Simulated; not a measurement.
# Ti3Al5: random displacements, part 2 of 2

The task, for Ti3Al5: see what random moves of the atoms cost.

DFT PBEsol, scalar-relativistic, plane waves, PAW. The steps go on from the part before.

## 6. Point rms move = 0.381 Å

Input file input.yaml:

```yaml
crystal:
  lattice:
    - [4.1816983307, 0.0512088611, -0.0512143975]
    - [0.0512088611, 3.8834488297, 0.1775715347]
    - [-0.1094225267, 0.3793918694, 7.63167576]
  atoms:
    - { symbol: Ti, position: [-0.055363234, 0.0600495712, 0.5256287585] }
    - { symbol: Ti, position: [0.4887185358, 0.5779009304, 0.0107497842] }
    - { symbol: Ti, position: [0.5161730268, 0.5542195058, 0.4781505477] }
    - { symbol: Al, position: [-0.0298675247, 0.3943877512, 0.2618074598] }
    - { symbol: Al, position: [0.0366401837, 0.4938627914, 0.7193328964] }
    - { symbol: Al, position: [0.5160885857, -0.1091430333, 0.2231584394] }
    - { symbol: Al, position: [0.4808072725, -0.0265398667, 0.8017376773] }
    - { symbol: Al, position: [0.0468031542, 0.05526235, -0.0205655633] }
basis:
  ecutwfc: 420
kpoints:
  mp_grid: { grid: [10, 10, 6] }
hamiltonian:
  xc: pbesol
scf:
  occupations: { method: gaussian, width: 0.15 }
output:
  forces: true
  stress: true
  eigenvalues: true
  write_density: true
  write_potential: true
  elf: true
  volumetric_format: npy
```

Launch:

```
> dft run input.yaml --threads 2 --pin off --max-ram 5120MiB --backend cpu --events-out ev --progress --plain --runs-dir out
```

Standard output:

```text
Warning: RAYON_NUM_THREADS=2 ignored (pool sized by the plan → 2); use --threads N
Engine: dft, x86_64-unknown-linux-gnu
Pseudopotentials: kind: paw
Pseudopotential: Ti, paw, valence charge 12, recommended cutoff 420 eV (normal), Ti.paw
Pseudopotential: Al, paw, valence charge 3, recommended cutoff 420 eV (normal), Al.paw
Functional definition: PBEsol
  exchange = pbesol_x
  correlation = pbesol_c
Crystal: 8 atoms, lattice volume = 123.608 Å³
Basis set: ecut = 420 eV, 2429 PW (Γ), exchange–correlation on 60×54×108 points (8 copies of the dense FFT grid, shifted against one another)
Bands: 34, of which v1, the nominal top of the filled ones, is band 26 counted from 1 (25 counted from 0)
Symmetry: 1 space group operations
Space group: P1 (ITA 1), of the structure as read, at distance tolerance 5.0e-5 Å
k-points: 304 of 600 (time reversal used)
Non-local potential: Ti, projectors of the file, l = 0: 3, l = 1: 2, l = 2: 3, l = 3: 1
Non-local potential: Al, projectors of the file, l = 0: 2, l = 1: 2, l = 2: 1
PAW form: soft (Blöchl's): semilocal exchange-correlation on the pseudo side does not see the compensation charge
PAW frozen core: Ti, regenerated for the run's functional, and the local potential with it (the file was generated under x = pbe(κ = 0.804, μ = 0.2195149727645171), c = pbe(β = 0.06672455060314922))
PAW frozen core: Al, regenerated for the run's functional, and the local potential with it (the file was generated under x = pbe(κ = 0.804, μ = 0.2195149727645171), c = pbe(β = 0.06672455060314922))
PAW one-centre angular grid: Ti, 590 points (default); XC on 64 Gauss nodes
PAW one-centre angular grid: Al, 110 points (default); XC on 64 Gauss nodes
Initial density: superposition of atomic densities (neutral atoms: chi_scale 0, normalization atom), corrected by the library's trained network
Initial wavefunctions: pseudopotential atomic-orbital guess
Functional: x = pbesol(κ = 0.804, μ = 0.12345679012345678), c = pbesol(β = 0.046)
SCF iter   1: F=—  HF=-10040.433455 eV  |F-HF|=—  |Δ(HF+E_count)|=         —  Δρ=9.16e-3  dr2=2.18e-1  ethr=1.77e-3  ⟨swp⟩=6.2  Hψ=46978  notcnv=0
preconditioner: auto → Kerker (q_TF=auto, 2.354 Å⁻¹)  [metal: Δε(μ)=0.002 eV  Ē_g=4.555 eV  σ=0.150 eV  W_gap=0.01  n_scr=30 (ndim 8)  ℏωp=17.4 eV  f_vac=0.000  D(μ)=6.34/eV (n_scr^D=54)]
SCF iter   2: F=—  HF=-10040.416448 eV  |F-HF|=—  |Δ(HF+E_count)|=   1.70e-2  Δρ=4.54e-3  dr2=6.36e-2  ethr=4.27e-4  ⟨swp⟩=1.0  Hψ=12768  notcnv=0
SCF iter   3: F=—  HF=-10040.409357 eV  |F-HF|=—  |Δ(HF+E_count)|=   7.09e-3  Δρ=6.85e-4  dr2=1.80e-3  ethr=1.25e-4  ⟨swp⟩=2.1  Hψ=10804  notcnv=0
SCF iter   4: F=—  HF=-10040.409106 eV  |F-HF|=—  |Δ(HF+E_count)|=   2.52e-4  Δρ=1.96e-4  dr2=1.03e-4  ethr=3.54e-6  ⟨swp⟩=2.4  Hψ=12797  notcnv=0
SCF iter   5: F=—  HF=-10040.409082 eV  |F-HF|=—  |Δ(HF+E_count)|=   2.37e-5  Δρ=4.71e-5  dr2=3.71e-6  ethr=2.01e-7  ⟨swp⟩=2.0  Hψ=13222  notcnv=0
SCF iter   6: F=—  HF=-10040.409142 eV  |F-HF|=—  |Δ(HF+E_count)|=   6.02e-5  Δρ=1.51e-5  dr2=3.00e-7  ethr=7.27e-9  ⟨swp⟩=2.1  Hψ=14788  notcnv=0  defer=223
SCF iter   7: F=-10040.409142 eV  HF=-10040.409142 eV  |F-HF|=1.97e-8  |Δ(HF+E_count)|=   7.89e-8  Δρ=3.92e-6  dr2=2.59e-8  ethr=1.96e-10  ⟨swp⟩=12.6  Hψ=66126  notcnv=0
SCF 1 converged in 7 iterations: F = -10040.409142 eV  dr2 = 2.59e-8
SCF converged after 7 iterations
Free energy (F): -10040.409142 eV
Harris-Foulkes:  -10040.409142 eV  (|F-HF|=1.97e-8)
Internal energy: -10040.336385 eV  (E = F + TS)
E sigma→0 (E₀):  -10040.372764 eV
Entropy (-TS):   -0.072757 eV (-9.095 meV/atom)
Fermi energy:    10.680960 eV
--- Per-component energies (eV) ---
  E_band       = -462.636106
  E_kinetic    = 956.558339
  E_local      = -3610.649477  (includes V_loc(G=0)·N_el)
  E_nonlocal   = 92.746594
  E_hartree    = 1579.163131
  E_xc         = -494.114085
  E_vxc        = -519.163559  (∫ρ·V_xc dr)
  E_paw        = -5349.262045  (= ΣΔE_a)
  E_vpaw       = -540.447112  (= ΣTr[D̂ρ^β])
  E_aug_tail   = 0.000339  (compensation charges beyond the density's cutoff)
  E_ewald      = -3215.293030
  E_core_change = 0.513848  (= ΣΔE_core)
  E_smearing   = -0.072757  (= −TS)
  E_closure    = -0.000000  (closes the sum)
  Σ components = -10040.409142   (vs F -10040.409142, Δ=0.00e0)
--- Forces (eV/Å), atoms counted from 1 ---
  atom   1  Ti     0.88041282    -2.93462605     0.47160580
  atom   2  Ti     0.48695932    -8.42386231     0.00989224
  atom   3  Ti    -1.39667714    -2.66666143     3.12645021
  atom   4  Al     1.13198988     2.46482286    -2.14657348
  atom   5  Al    -0.22092505     1.66017617     1.79630563
  atom   6  Al     0.10548115     6.42943630     2.01816550
  atom   7  Al     1.60290435     4.07198584    -6.58034129
  atom   8  Al    -2.59017794    -0.60130684     1.30450560
  max |Σ_I F_I| component: 3.55e-5 eV/Å
--- Stress (GPa, compression-positive) ---
       -1.225102      -2.831583      -0.187501
       -2.831582      21.886493     -12.600459
       -0.187502     -12.600458      36.003333
  P = ⅓ Tr σ = 18.8882 GPa (188.882 kbar)
--- Band table (eV; the first three rows and the last of 304) ---
  k-point 0: bands = ["-45.5387", "-45.2590", "-45.2540", "-22.0843", "-22.0600", "-21.9998", "-21.8278", "-21.8034", "-21.7941", "-21.7446", "-21.5861", "-21.4855", "0.7179", "3.0619", "4.4374", "7.4620", "7.9656", "8.1690", "8.6088", "8.7451", "8.8628", "9.5791", "10.0395", "10.2341", "10.6107", "10.7465", "10.9427", "11.2181", "11.3869", "11.8947", "12.1617", "12.6377", "12.8940", "13.1199"]
  k-point 1: bands = ["-45.5387", "-45.2590", "-45.2540", "-22.0842", "-22.0599", "-21.9998", "-21.8280", "-21.8035", "-21.7941", "-21.7446", "-21.5861", "-21.4855", "0.7709", "2.7696", "4.8369", "7.4927", "7.8192", "8.1884", "8.5606", "8.7026", "8.8801", "9.4025", "10.0409", "10.1643", "10.6821", "10.7950", "10.9717", "11.3022", "11.4796", "11.7144", "12.2725", "12.5735", "12.7956", "13.1975"]
  k-point 2: bands = ["-45.5387", "-45.2590", "-45.2540", "-22.0839", "-22.0597", "-21.9998", "-21.8282", "-21.8037", "-21.7941", "-21.7447", "-21.5861", "-21.4855", "0.9012", "2.3332", "5.6015", "7.2727", "7.7217", "8.1374", "8.3278", "8.7215", "8.8552", "9.3436", "10.0106", "10.1352", "10.5622", "10.8819", "11.0772", "11.2589", "11.5272", "11.7649", "12.3799", "12.5670", "12.7187", "13.2879"]
  k-point 303: bands = ["-45.5210", "-45.2696", "-45.2575", "-22.1291", "-22.0772", "-22.0522", "-21.8396", "-21.8216", "-21.7998", "-21.7523", "-21.5358", "-21.4529", "3.9841", "5.0676", "5.3064", "5.7343", "6.1868", "6.3339", "6.8041", "6.9466", "8.4571", "8.5762", "9.5364", "9.9098", "10.1646", "10.4223", "10.5487", "11.6452", "12.0403", "12.1322", "12.2427", "12.5083", "12.6453", "12.7623"]
```

It took 61 s on 2 threads of Intel Xeon Platinum 8375C at 2.90GHz (Ice Lake), shared host; peak memory 1.1 GiB.

Density in a lattice plane of the grid's cell (edges 3.89 and 7.64 Å, at 0.481 of the third edge), which holds Ti and Al.

Ten even steps from '0' (0.07 e/Å³) to '9' (10.10 e/Å³):
```
000001354100
000000000000
000000000000
000000000000
000000000000
000000000000
000000000000
000000000000
000001331000
000003885000
000003785100
000000231000
000000000000
000000000000
000000000000
000000000000
000000000000
000000121000
000002785100
000002897200
```
Columns run along the first of these edges and rows up along the second, over one cell in 12 and 20 even steps from the bottom left corner. Atoms in the plane (fractional): Ti at (0.58, 0.01), Ti at (0.55, 0.48), Al at (0.89, 0.22), Al at (0.97, 0.80).

ELF in the same plane.

Ten even steps from '0' (0.02) to '9' (0.74):
```
886216977636
677522333566
014642114730
202654457711
004654457730
567653235776
998631012578
987411221147
875126886115
774038437414
774028537514
875104776337
975210123468
465322467522
035435799201
025433478201
366421124531
985225755468
774127747524
664016404513
```
Columns run along the first of these edges and rows up along the second, over one cell in 12 and 20 even steps from the bottom left corner. Atoms in the plane (fractional): Ti at (0.58, 0.01), Ti at (0.55, 0.48), Al at (0.89, 0.22), Al at (0.97, 0.80).

Both are smooth fields of the valence electrons: close to the nuclei they are not physical.

Outside the cores ELF peaks at 0.82 on the Al–Al line, 1.2 Å from Al; 0.79 on the Al–Ti line, 1.1 Å from Al; 0.78 beside Al, off the lines to its neighbours, 1.1 Å from Al.

## 7. Point rms move = 0.235 Å

Input file input.yaml:

```yaml
crystal:
  lattice:
    - [3.9201582012, -0.1828346264, -0.0648355288]
    - [-0.1828346264, 4.1849442732, 0.1289932207]
    - [-0.1385248626, 0.2756014877, 8.588484678]
  atoms:
    - { symbol: Ti, position: [0.0231238216, 0.0022422905, 0.5002668658] }
    - { symbol: Ti, position: [0.5081458624, 0.4552669445, -0.0125311584] }
    - { symbol: Ti, position: [0.4783306392, 0.5491518183, 0.5167659435] }
    - { symbol: Al, position: [0.0264797969, 0.5764364173, 0.2507245262] }
    - { symbol: Al, position: [-0.0438653389, 0.4686152652, 0.7290113018] }
    - { symbol: Al, position: [0.4765883159, -0.0024747672, 0.2575775974] }
    - { symbol: Al, position: [0.509511017, 0.0382717368, 0.7581885155] }
    - { symbol: Al, position: [0.0216858859, -0.0875097053, -3.5918e-06] }
basis:
  ecutwfc: 420
kpoints:
  mp_grid: { grid: [10, 10, 6] }
hamiltonian:
  xc: pbesol
scf:
  occupations: { method: gaussian, width: 0.15 }
output:
  forces: true
  stress: true
  eigenvalues: true
  write_density: true
  write_potential: true
  elf: true
  volumetric_format: npy
```

Launch:

```
> dft run input.yaml --threads 2 --pin off --max-ram 5120MiB --backend cpu --events-out ev --progress --plain --runs-dir out
```

Standard output:

```text
Warning: RAYON_NUM_THREADS=2 ignored (pool sized by the plan → 2); use --threads N
[... 7 set-up lines as earlier in the session ...]
Crystal: 8 atoms, lattice volume = 140.442 Å³
Basis set: ecut = 420 eV, 2733 PW (Γ), exchange–correlation on 54×60×120 points (8 copies of the dense FFT grid, shifted against one another)
Bands: 34, of which v1, the nominal top of the filled ones, is band 26 counted from 1 (25 counted from 0)
[... 1 set-up line as earlier in the session ...]
Space group: P1 (ITA 1), of the structure as read, at distance tolerance 5.2e-5 Å
k-points: 304 of 600 (time reversal used)
[... 10 set-up lines as earlier in the session ...]
SCF iter   1: F=—  HF=-10045.306475 eV  |F-HF|=—  |Δ(HF+E_count)|=         —  Δρ=1.23e-2  dr2=8.01e-1  ethr=1.77e-3  ⟨swp⟩=6.3  Hψ=46475  notcnv=0
preconditioner: auto → Kerker (q_TF=auto, 2.304 Å⁻¹)  [metal: Δε(μ)=0.003 eV  Ē_g=4.290 eV  σ=0.150 eV  W_gap=0.01  n_scr=34 (ndim 8)  ℏωp=16.3 eV  f_vac=0.000  D(μ)=6.35/eV (n_scr^D=54)]
SCF iter   2: F=—  HF=-10045.273208 eV  |F-HF|=—  |Δ(HF+E_count)|=   3.33e-2  Δρ=5.29e-3  dr2=1.79e-1  ethr=1.57e-3  ⟨swp⟩=1.6  Hψ=13079  notcnv=0  defer=11
SCF iter   3: F=—  HF=-10045.264559 eV  |F-HF|=—  |Δ(HF+E_count)|=   8.65e-3  Δρ=8.59e-4  dr2=1.38e-3  ethr=3.50e-4  ⟨swp⟩=1.3  Hψ=9899  notcnv=0  defer=11
SCF iter   4: F=—  HF=-10045.264301 eV  |F-HF|=—  |Δ(HF+E_count)|=   2.57e-4  Δρ=2.60e-4  dr2=3.94e-4  ethr=2.71e-6  ⟨swp⟩=2.0  Hψ=12643  notcnv=0  defer=11
SCF iter   5: F=—  HF=-10045.264270 eV  |F-HF|=—  |Δ(HF+E_count)|=   3.12e-5  Δρ=4.85e-5  dr2=5.88e-6  ethr=7.73e-7  ⟨swp⟩=1.3  Hψ=9886  notcnv=0  defer=11
SCF iter   6: F=—  HF=-10045.264265 eV  |F-HF|=—  |Δ(HF+E_count)|=   5.45e-6  Δρ=1.48e-5  dr2=3.14e-7  ethr=1.15e-8  ⟨swp⟩=2.0  Hψ=13900  notcnv=0  defer=457
SCF iter   7: F=-10045.264265 eV  HF=-10045.264265 eV  |F-HF|=1.01e-8  |Δ(HF+E_count)|=   6.44e-8  Δρ=3.13e-6  dr2=1.68e-8  ethr=1.96e-10  ⟨swp⟩=13.4  Hψ=65940  notcnv=0
SCF 1 converged in 7 iterations: F = -10045.264265 eV  dr2 = 1.68e-8
SCF converged after 7 iterations
Free energy (F): -10045.264265 eV
Harris-Foulkes:  -10045.264265 eV  (|F-HF|=1.01e-8)
Internal energy: -10045.190815 eV  (E = F + TS)
E sigma→0 (E₀):  -10045.227540 eV
Entropy (-TS):   -0.073449 eV (-9.181 meV/atom)
Fermi energy:    9.164416 eV
--- Per-component energies (eV) ---
  E_band       = -544.852667
  E_kinetic    = 928.031660
  E_local      = -3887.658204  (includes V_loc(G=0)·N_el)
  E_nonlocal   = 83.760169
  E_hartree    = 1685.135248
  E_xc         = -484.949637
  E_vxc        = -507.403673  (∫ρ·V_xc dr)
  E_paw        = -5342.980570  (= ΣΔE_a)
  E_vpaw       = -531.859126  (= ΣTr[D̂ρ^β])
  E_aug_tail   = 0.000337  (compensation charges beyond the density's cutoff)
  E_ewald      = -3027.043666
  E_core_change = 0.513848  (= ΣΔE_core)
  E_smearing   = -0.073449  (= −TS)
  E_closure    = -0.000000  (closes the sum)
  Σ components = -10045.264265   (vs F -10045.264265, Δ=0.00e0)
--- Forces (eV/Å), atoms counted from 1 ---
  atom   1  Ti    -0.94545601     0.65049492    -0.05785386
  atom   2  Ti    -0.13106658     0.10374477     0.21751073
  atom   3  Ti     0.29910218    -0.85241852    -0.41830230
  atom   4  Al    -1.67611798    -2.44345641     0.91806569
  atom   5  Al     2.00037593     1.44660256     0.92734399
  atom   6  Al     1.69997449     1.63120933    -0.10458887
  atom   7  Al    -1.20173938    -1.93817440    -0.62148433
  atom   8  Al    -0.04507432     1.40200369    -0.86069990
  max |Σ_I F_I| component: 8.85e-6 eV/Å
--- Stress (GPa, compression-positive) ---
       -2.233359       7.924776       2.460191
        7.924776      -5.870749      -3.503998
        2.460191      -3.503998      -6.444523
  P = ⅓ Tr σ = -4.8495 GPa (-48.495 kbar)
--- Band table (eV; the first three rows and the last of 304) ---
  k-point 0: bands = ["-47.5462", "-47.2971", "-47.1282", "-23.9909", "-23.9098", "-23.8630", "-23.7980", "-23.7831", "-23.7508", "-23.5948", "-23.4227", "-23.2461", "-0.1546", "1.3408", "2.9193", "6.3482", "6.8466", "7.1640", "7.4202", "7.6439", "7.6941", "7.8888", "8.5305", "8.7538", "8.8918", "9.1542", "9.5274", "9.7696", "10.0829", "10.1203", "10.7416", "11.0993", "11.4766", "11.6840"]
  k-point 1: bands = ["-47.5462", "-47.2971", "-47.1282", "-23.9909", "-23.9098", "-23.8630", "-23.7980", "-23.7831", "-23.7508", "-23.5948", "-23.4227", "-23.2461", "-0.1064", "1.1570", "3.1926", "6.2533", "6.4731", "7.1238", "7.4428", "7.6861", "7.8341", "8.0227", "8.5295", "8.6888", "8.9253", "9.2778", "9.5879", "9.7818", "9.9191", "10.2772", "10.7334", "11.0127", "11.3757", "11.5536"]
  k-point 2: bands = ["-47.5462", "-47.2971", "-47.1282", "-23.9909", "-23.9098", "-23.8630", "-23.7981", "-23.7831", "-23.7508", "-23.5948", "-23.4227", "-23.2461", "0.0230", "0.8286", "3.7852", "5.5458", "6.4422", "7.1072", "7.3595", "7.7030", "7.8530", "8.3935", "8.5254", "8.5870", "9.0418", "9.4364", "9.5976", "9.6730", "10.0350", "10.3812", "10.7461", "10.8802", "11.1552", "11.4358"]
  k-point 303: bands = ["-47.5451", "-47.2698", "-47.1537", "-24.0018", "-23.9090", "-23.8740", "-23.8360", "-23.8249", "-23.7753", "-23.6104", "-23.3749", "-23.2116", "2.9367", "3.6193", "4.3308", "4.6449", "5.0983", "5.4115", "5.4595", "5.9050", "6.6613", "7.1523", "7.6570", "8.2548", "8.4487", "8.6281", "8.8499", "10.0710", "10.2084", "10.5730", "10.6446", "10.7459", "11.0841", "11.2352"]
```

Run time: 71 s. Hardware: 2 threads of Intel Xeon Platinum 8375C at 2.90GHz (Ice Lake), shared host; peak memory 1.2 GiB.

Density in a lattice plane of the grid's cell (edges 4.19 and 8.59 Å, at 0.477 of the third edge), which holds Ti and Al.

Ten even steps from ' ' (0.06 e/Å³) to '@' (9.20 e/Å³):
```
        --####--        
          ....          
                        
                        
                        
                        
                        
            ....        
          --%%%%--      
          --@@@@++      
            ----..      
                        
                        
                        
                        
                        
                        
                        
        ..==--..        
        ++@@@@==        
```
Columns run along the first of these edges and rows up along the second, over one cell in 12 and 20 even steps from the bottom left corner. Atoms in the plane (fractional): Ti at (0.46, 0.99), Ti at (0.55, 0.52), Al at (1.00, 0.26), Al at (0.04, 0.76).

ELF in the same plane.

Ten even steps from '0' (0.04) to '9' (0.73):
```
751286681146
986235531379
678731012688
003875335761
111786545760
003775334784
988631001489
987303662148
775117558215
664127328314
876204886136
998510011379
788742124798
005764346740
303874346620
027974345651
799842124567
786311101356
541278860134
420382381024
```
Columns run along the first of these edges and rows up along the second, over one cell in 12 and 20 even steps from the bottom left corner. Atoms in the plane (fractional): Ti at (0.46, 0.99), Ti at (0.55, 0.52), Al at (1.00, 0.26), Al at (0.04, 0.76).

Both are smooth fields of the valence electrons: close to the nuclei they are not physical.

Maxima of ELF outside the ion cores: 0.84 on the Al–Al line, 1.2 Å from Al; 0.84 between the atoms, 1.2 Å from Al; 0.77 beside Al, off the lines to its neighbours, 1.1 Å from Al.

## 8. The scan collected

All points in order; energies are free energies above the reference cell:

```
rms move (Å)  ΔE (meV/atom)  largest force (eV/Å)  shortest distance (Å)  pressure (GPa)
       0.000            0.0                  0.00                   2.75             0.0
       0.235          304.1                  3.10                   2.38            -4.8
       0.243          291.8                  3.45                   2.42             1.1
       0.381          911.0                  8.44                   2.11            18.9
       0.451          747.9                  6.22                   2.21            16.1
```

## 9. Summary of results

This closing draws on all 2 parts.

| quantity | value |
| --- | --- |
| costliest cell | 911.0 meV/atom at an rms move of 0.381 Å |

What this shows: The cost runs from 291.8 to 911.0 meV/atom. Energy over the square of the rms move lies between 3.7 and 6.3 eV/Å² per atom; a harmonic solid under isotropic random moves would keep it roughly constant, while strain and close contacts change it.
